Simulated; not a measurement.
# CH2OSSe: one molecule under many settings, part 2 of 2

Gaussian basis; the settings change from run to run. The steps go on from the part before.

### 6 B97/def2-SVPD

This run has charge +1, multiplicity 2.

in.yaml reads:

```yaml
crystal:
  periodic: [false, false, false]
  atoms:
    - {symbol: O, position_ang: [0.760779, 0.144346, -0.753348]}
    - {symbol: C, position_ang: [0.122376, -0.259657, 0.339584]}
    - {symbol: S, position_ang: [0.764055, -1.191206, 1.504054]}
    - {symbol: Se, position_ang: [-1.656150, 0.366370, 0.421132]}
    - {symbol: H, position_ang: [1.657361, -0.224767, -0.703898]}
    - {symbol: H, position_ang: [-1.606322, 1.100914, -0.853724]}
basis:
  gaussian: {orbitals: def2-SVPD}
total_charge: 1
magnetization: {spin_polarized: true, initial_magnetization: 1}
hamiltonian: {xc: {name: B97}}
output: {forces: true}
```

The run is started by

```bash
dft run in.yaml --threads 2 --pin off --events-out ev --progress --plain --max-ram 4352MiB
```

Standard output:

```text
Functional definition: B97
  name "B97"
  cite "Becke, J. Chem. Phys. 107, 8554 (1997) doi:10.1063/1.475007"
  parameter cx = 0.1943
  parameter cx0 = 0.8094
  parameter cx1 = 0.5073
  parameter cx2 = 0.7481
  parameter css0 = 0.1737
  parameter css1 = 2.3487
  parameter css2 = -2.4868
  parameter cos0 = 0.9454
  parameter cos1 = 0.7471
  parameter cos2 = -4.5961
  exchange = spin_sum(e_x_unif_s*poly(b97_u_x, cx0, cx1, cx2)) + cx*exact_x
  correlation = spin_sum(e_c_pw_same_spin*poly(b97_u_same, css0, css1, css2))
      + integral(e_c_pw_opposite_spin*poly(b97_u_opposite, cos0, cos1, cos2))
1219 factors; integrals over basis functions are off by at most 1.0e-3 eV
mean field evaluation 1: about -79258.6892 eV, gradient 5.7e1 eV
mean field evaluation 2: about -79102.8732 eV, gradient 1.5e2 eV
mean field evaluation 4: about -79271.3486 eV, gradient 2.0e1 eV
mean field evaluation 8: about -79273.1072 eV, gradient 6.6e-1 eV
mean field evaluation 16: about -79273.1112 eV, gradient 1.7e-3 eV
mean field evaluation 32: about -79273.1645 eV, gradient 8.0e-5 eV
mean field -79273.16451488 eV, -2913.2350626411 hartree, gradient 7.1e-6 eV, S^2 0.766060; 3 other end points of the search recorded, 0 dependent functions left out
the calculation of the forces begins
reference -79273.16456403 eV, -2913.2350644472 hartree; 33, 32 occupied and 94, 95 virtual orbitals, 1219 factors
Total energy: -79273.16456403 eV, -2913.2350644472 hartree
Atom 0 at     0.760779     0.144346    -0.753348 Å, force    -0.069390    -0.354983     1.068276 eV/Å
Atom 1 at     0.122376    -0.259657     0.339584 Å, force    -0.565491     1.651694    -2.103881 eV/Å
Atom 2 at     0.764055    -1.191206     1.504054 Å, force     0.440270    -1.219149     1.302419 eV/Å
Atom 3 at    -1.656150     0.366370     0.421132 Å, force    -0.268432     0.007288     0.718081 eV/Å
Atom 4 at     1.657361    -0.224767    -0.703898 Å, force     0.411372     0.108359    -0.572199 eV/Å
Atom 5 at    -1.606322     1.100914    -0.853724 Å, force     0.051670    -0.193209    -0.412695 eV/Å
Dipole moment:     0.347611    -0.024597    -0.150450 e Å
```

It took 36 s on 2 threads of Arm Neoverse V1, shared host; peak memory 0.52 GiB.

Largest force 2.734 eV/Å, ⟨S²⟩ 0.766.

### 7 revPBE0/def2-TZVP

Edit in.yaml of step 6 so:

```diff
@@ -10,6 +10,4 @@
 basis:
-  gaussian: {orbitals: def2-SVPD}
-total_charge: 1
-magnetization: {spin_polarized: true, initial_magnetization: 1}
-hamiltonian: {xc: {name: B97}}
+  gaussian: {orbitals: def2-TZVP}
+hamiltonian: {xc: {name: revPBE0}}
 output: {forces: true}
```

Same command.

Standard output:

```text
Functional definition: revPBE0
  name "revPBE0"
  cite "Zhang & Yang, Phys. Rev. Lett. 80, 890 (1998) doi:10.1103/PhysRevLett.80.890"
  cite "Adamo & Barone, J. Chem. Phys. 110, 6158 (1999) doi:10.1063/1.478522"
  cite "Perdew, Burke & Ernzerhof, Phys. Rev. Lett. 77, 3865 (1996) doi:10.1103/PhysRevLett.77.3865"
  parameter a = 0.25
  parameter kappa = 1.245
  parameter beta = 0.06672455060314922
  exchange = (1 - a)*pbe_x(kappa = kappa, mu = beta*pi^2/3) + a*exact_x
  correlation = pbe_c(beta = beta)
1102 factors; their error is unknown
mean field evaluation 1: about -79291.5019 eV, gradient 4.2e1 eV
mean field evaluation 2: about -79285.5313 eV, gradient 6.9e1 eV
mean field evaluation 4: about -79294.7157 eV, gradient 3.9e0 eV
mean field evaluation 8: about -79294.7570 eV, gradient 1.4e-1 eV
mean field evaluation 16: about -79295.2014 eV, gradient 7.6e-4 eV
mean field -79295.20139326 eV, -2914.0449029843 hartree, gradient 4.5e-5 eV, S^2 0.000000; 0 other end points of the search recorded, 0 dependent functions left out
the calculation of the forces begins
reference -79295.20142365 eV, -2914.0449041013 hartree; 33, 33 occupied and 126, 126 virtual orbitals, 1102 factors
Total energy: -79295.20142365 eV, -2914.0449041013 hartree
Atom 0 at     0.760779     0.144346    -0.753348 Å, force     0.126085     0.052557    -0.169807 eV/Å
Atom 1 at     0.122376    -0.259657     0.339584 Å, force    -0.023511    -0.017251     0.044284 eV/Å
Atom 2 at     0.764055    -1.191206     1.504054 Å, force     0.071260    -0.106505     0.134512 eV/Å
Atom 3 at    -1.656150     0.366370     0.421132 Å, force    -0.144450     0.047911     0.011522 eV/Å
Atom 4 at     1.657361    -0.224767    -0.703898 Å, force    -0.012161     0.009354    -0.008038 eV/Å
Atom 5 at    -1.606322     1.100914    -0.853724 Å, force    -0.017222     0.013933    -0.012473 eV/Å
Dipole moment:     0.013202     0.229592    -0.396911 e Å
```

Run time: 3.9 s. Hardware: 2 threads of Arm Neoverse V1, shared host; peak memory 0.37 GiB.

Largest force 0.218 eV/Å, dipole 2.20 D.

### 8 wB97X/6-31G

Set apart from the defaults: unrestricted orbitals, atoms shaken by 0.03 Å.

in.yaml reads:

```yaml
crystal:
  periodic: [false, false, false]
  atoms:
    - {symbol: O, position_ang: [0.775415, 0.121714, -0.762009]}
    - {symbol: C, position_ang: [0.106803, -0.267804, 0.320494]}
    - {symbol: S, position_ang: [0.788477, -1.182768, 1.552066]}
    - {symbol: Se, position_ang: [-1.668107, 0.350133, 0.399768]}
    - {symbol: H, position_ang: [1.638898, -0.247165, -0.684214]}
    - {symbol: H, position_ang: [-1.604582, 1.155086, -0.887137]}
basis:
  gaussian: {orbitals: 6-31G}
magnetization: {spin_polarized: true, initial_magnetization: 0}
hamiltonian: {xc: {name: wB97X}}
output: {forces: true}
```

Same command.

Standard output:

```text
Functional definition: wB97X
  name "wB97X"
  cite "Chai & Head-Gordon, J. Chem. Phys. 128, 084106 (2008) doi:10.1063/1.2834918"
  cite "Becke, J. Chem. Phys. 107, 8554 (1997) doi:10.1063/1.475007"
  parameter omega = 0.3/bohr
  parameter cx = 0.157706
  parameter cx1 = 0.726479
  parameter cx2 = 1.04760
  parameter cx3 = -5.70635
  parameter cx4 = 13.2794
  parameter css1 = -4.33879
  parameter css2 = 18.2308
  parameter css3 = -31.7430
  parameter css4 = 17.2901
  parameter cos1 = 2.37031
  parameter cos2 = -11.3995
  parameter cos3 = 6.58405
  parameter cos4 = -3.78132
  # The coefficients of nought are those of the uniform gas.
  exchange = spin_sum(e_x_unif_sr(omega)*poly(b97_u_x, 1 - cx, cx1, cx2, cx3, cx4)) + cx*exact_x_sr(omega)
      + exact_x_lr(omega)
  correlation = spin_sum(e_c_pw_same_spin*poly(b97_u_same, 1, css1, css2, css3, css4))
      + integral(e_c_pw_opposite_spin*poly(b97_u_opposite, 1, cos1, cos2, cos3, cos4))
656 factors; integrals over basis functions are off by at most 3.9e-4 eV
204 factors; integrals over basis functions are off by at most 1.1e-5 eV
mean field evaluation 1: about -79285.0678 eV, gradient 2.6e1 eV
mean field evaluation 2: about -79285.1639 eV, gradient 2.8e1 eV
mean field evaluation 4: about -79288.2703 eV, gradient 8.3e-1 eV
mean field evaluation 8: about -79288.3076 eV, gradient 1.3e-1 eV
mean field evaluation 16: about -79288.3079 eV, gradient 2.3e-4 eV
mean field -79288.30789213 eV, -2913.7915714905 hartree, gradient 1.6e-5 eV, S^2 0.000000; 0 other end points of the search recorded, 0 dependent functions left out
the calculation of the forces begins
reference -79288.30786854 eV, -2913.7915706234 hartree; 33, 33 occupied and 31, 31 virtual orbitals, 656 factors
Total energy: -79288.30786854 eV, -2913.7915706234 hartree
Atom 0 at     0.775415     0.121714    -0.762009 Å, force    -1.254898     0.613891    -0.453721 eV/Å
Atom 1 at     0.106803    -0.267804     0.320494 Å, force    -0.378056    -0.182274     1.034206 eV/Å
Atom 2 at     0.788477    -1.182768     1.552066 Å, force    -0.050138    -0.027122    -0.132671 eV/Å
Atom 3 at    -1.668107     0.350133     0.399768 Å, force    -0.527268     0.537624    -0.583056 eV/Å
Atom 4 at     1.638898    -0.247165    -0.684214 Å, force     2.181465    -0.534203    -0.425891 eV/Å
Atom 5 at    -1.604582     1.155086    -0.887137 Å, force     0.028895    -0.407916     0.561133 eV/Å
Dipole moment:    -0.016926     0.289347    -0.488753 e Å
```

It took 7 s on 2 threads of Arm Neoverse V1, shared host; peak memory 0.28 GiB.

Largest force 2.286 eV/Å, dipole 2.73 D, ⟨S²⟩ 0.000.

### 9 revPBE/aug-cc-pVDZ

This run has atoms shaken by 0.03 Å, finite nuclei, D4 dispersion.

in.yaml reads:

```yaml
crystal:
  periodic: [false, false, false]
  atoms:
    - {symbol: O, position_ang: [0.784535, 0.113664, -0.794653]}
    - {symbol: C, position_ang: [0.114178, -0.262007, 0.345508]}
    - {symbol: S, position_ang: [0.740720, -1.168336, 1.478316]}
    - {symbol: Se, position_ang: [-1.614643, 0.384222, 0.428896]}
    - {symbol: H, position_ang: [1.681759, -0.248806, -0.679785]}
    - {symbol: H, position_ang: [-1.607344, 1.094506, -0.907883]}
basis:
  gaussian: {orbitals: aug-cc-pVDZ, nuclear_model: gaussian}
hamiltonian: {xc: {name: revPBE}, dispersion: d4}
```

Same command.

Standard output:

```text
Functional definition: revPBE
  name "revPBE"
  cite "Zhang & Yang, Phys. Rev. Lett. 80, 890 (1998) doi:10.1103/PhysRevLett.80.890"
  cite "Perdew, Burke & Ernzerhof, Phys. Rev. Lett. 77, 3865 (1996) doi:10.1103/PhysRevLett.77.3865"
  parameter kappa = 1.245
  parameter beta = 0.06672455060314922
  exchange = pbe_x(kappa = kappa, mu = beta*pi^2/3)
  correlation = pbe_c(beta = beta)
1302 factors; their error is unknown
mean field evaluation 1: about -79284.7635 eV, gradient 6.0e1 eV
mean field evaluation 2: about -79233.5099 eV, gradient 1.6e2 eV
mean field evaluation 4: about -79291.3358 eV, gradient 2.3e1 eV
mean field evaluation 8: about -79292.6569 eV, gradient 1.3e-1 eV
mean field evaluation 16: about -79292.6306 eV, gradient 2.1e-4 eV
mean field -79292.63060671 eV, -2913.9504283211 hartree, gradient 5.5e-5 eV, S^2 0.000000; 0 other end points of the search recorded, 0 dependent functions left out
reference -79292.63068535 eV, -2913.9504312112 hartree; 33, 33 occupied and 94, 94 virtual orbitals, 1302 factors
Total energy: -79293.10772691 eV, -2913.9679621652 hartree
```

It took 2.6 s on 2 threads of Arm Neoverse V1, shared host.

### 10 SPW92/def2-SVP

in.yaml reads:

```yaml
crystal:
  periodic: [false, false, false]
  atoms:
    - {symbol: O, position_ang: [0.760779, 0.144346, -0.753348]}
    - {symbol: C, position_ang: [0.122376, -0.259657, 0.339584]}
    - {symbol: S, position_ang: [0.764055, -1.191206, 1.504054]}
    - {symbol: Se, position_ang: [-1.656150, 0.366370, 0.421132]}
    - {symbol: H, position_ang: [1.657361, -0.224767, -0.703898]}
    - {symbol: H, position_ang: [-1.606322, 1.100914, -0.853724]}
basis:
  gaussian: {orbitals: def2-SVP}
hamiltonian: {xc: {name: SPW92}}
```

Same command.

Standard output:

```text
Functional definition: SPW92
  name "SPW92"
  cite "Dirac, Proc. Camb. Phil. Soc. 26, 376 (1930) doi:10.1017/S0305004100016108"
  cite "Slater, Phys. Rev. 81, 385 (1951) doi:10.1103/PhysRev.81.385"
  cite "Perdew & Wang, Phys. Rev. B 45, 13244 (1992) doi:10.1103/PhysRevB.45.13244"
  exchange = slater_x
  correlation = pw_c
968 factors; their error is unknown
mean field evaluation 1: about -79128.9896 eV, gradient 4.7e1 eV
mean field evaluation 2: about -79108.9751 eV, gradient 1.0e2 eV
mean field evaluation 4: about -79132.9390 eV, gradient 8.7e0 eV
mean field evaluation 8: about -79133.2201 eV, gradient 1.1e-1 eV
mean field evaluation 16: about -79133.0940 eV, gradient 2.5e-5 eV
mean field -79133.09403528 eV, -2908.0875674590 hartree, gradient 2.7e-5 eV, S^2 0.000000; 0 other end points of the search recorded, 0 dependent functions left out
reference -79133.09405816 eV, -2908.0875682996 hartree; 33, 33 occupied and 55, 55 virtual orbitals, 968 factors
Total energy: -79133.09405816 eV, -2908.0875682996 hartree
```

Wall time 0.6 s (2 threads of Arm Neoverse V1, shared host).

### 11 The runs in one table

```tsv
level	charge	multiplicity	geometry	functions	energy (eV)	time
HSE06/cc-pVTZ	0	1	shaken	165	-79288.799	3.7 s
HSE06/def2-TZVPD	0	1	relaxed	198	-79287.947	7.5 s
B2GP-PLYP/pcseg-2	1	2	relaxed	165	-79272.336	55 s
wB97M-V/aug-pcseg-2	0	1	shaken	247	-79298.083	24 s
B97/def2-SVPD	1	2	relaxed	127	-79273.165	36 s
revPBE0/def2-TZVP	0	1	relaxed	159	-79295.201	3.9 s
wB97X/6-31G	0	1	shaken	64	-79288.308	7 s
revPBE/aug-cc-pVDZ	0	1	shaken	127	-79293.108	2.6 s
SPW92/def2-SVP	0	1	relaxed	88	-79133.094	0.6 s
```

### 12 Outcome

What follows sums up all 2 parts.

| quantity | value |
| --- | --- |
| runs | 9 |
| quickest | SPW92/def2-SVP, 0.6 s |
| slowest | B2GP-PLYP/pcseg-2, 55 s |
| spread of total energies, same state and geometry | 162.1 eV |
| dipole, same state and geometry | 2.14 to 2.20 D |

**Reading.** Run time spans a factor of 91, from SPW92/def2-SVP to B2GP-PLYP/pcseg-2. The jobs differ in tasks and options as well as level. Total energies at one charge and spin differ by 162 eV between levels, so only differences within one level mean anything. At the PBE0-D4/def2-TZVP geometry and in the same state, runs without warnings or point charges leave forces up to 0.22 eV/Å (revPBE0/def2-TZVP), against 2.3 eV/Å where the atoms were moved.
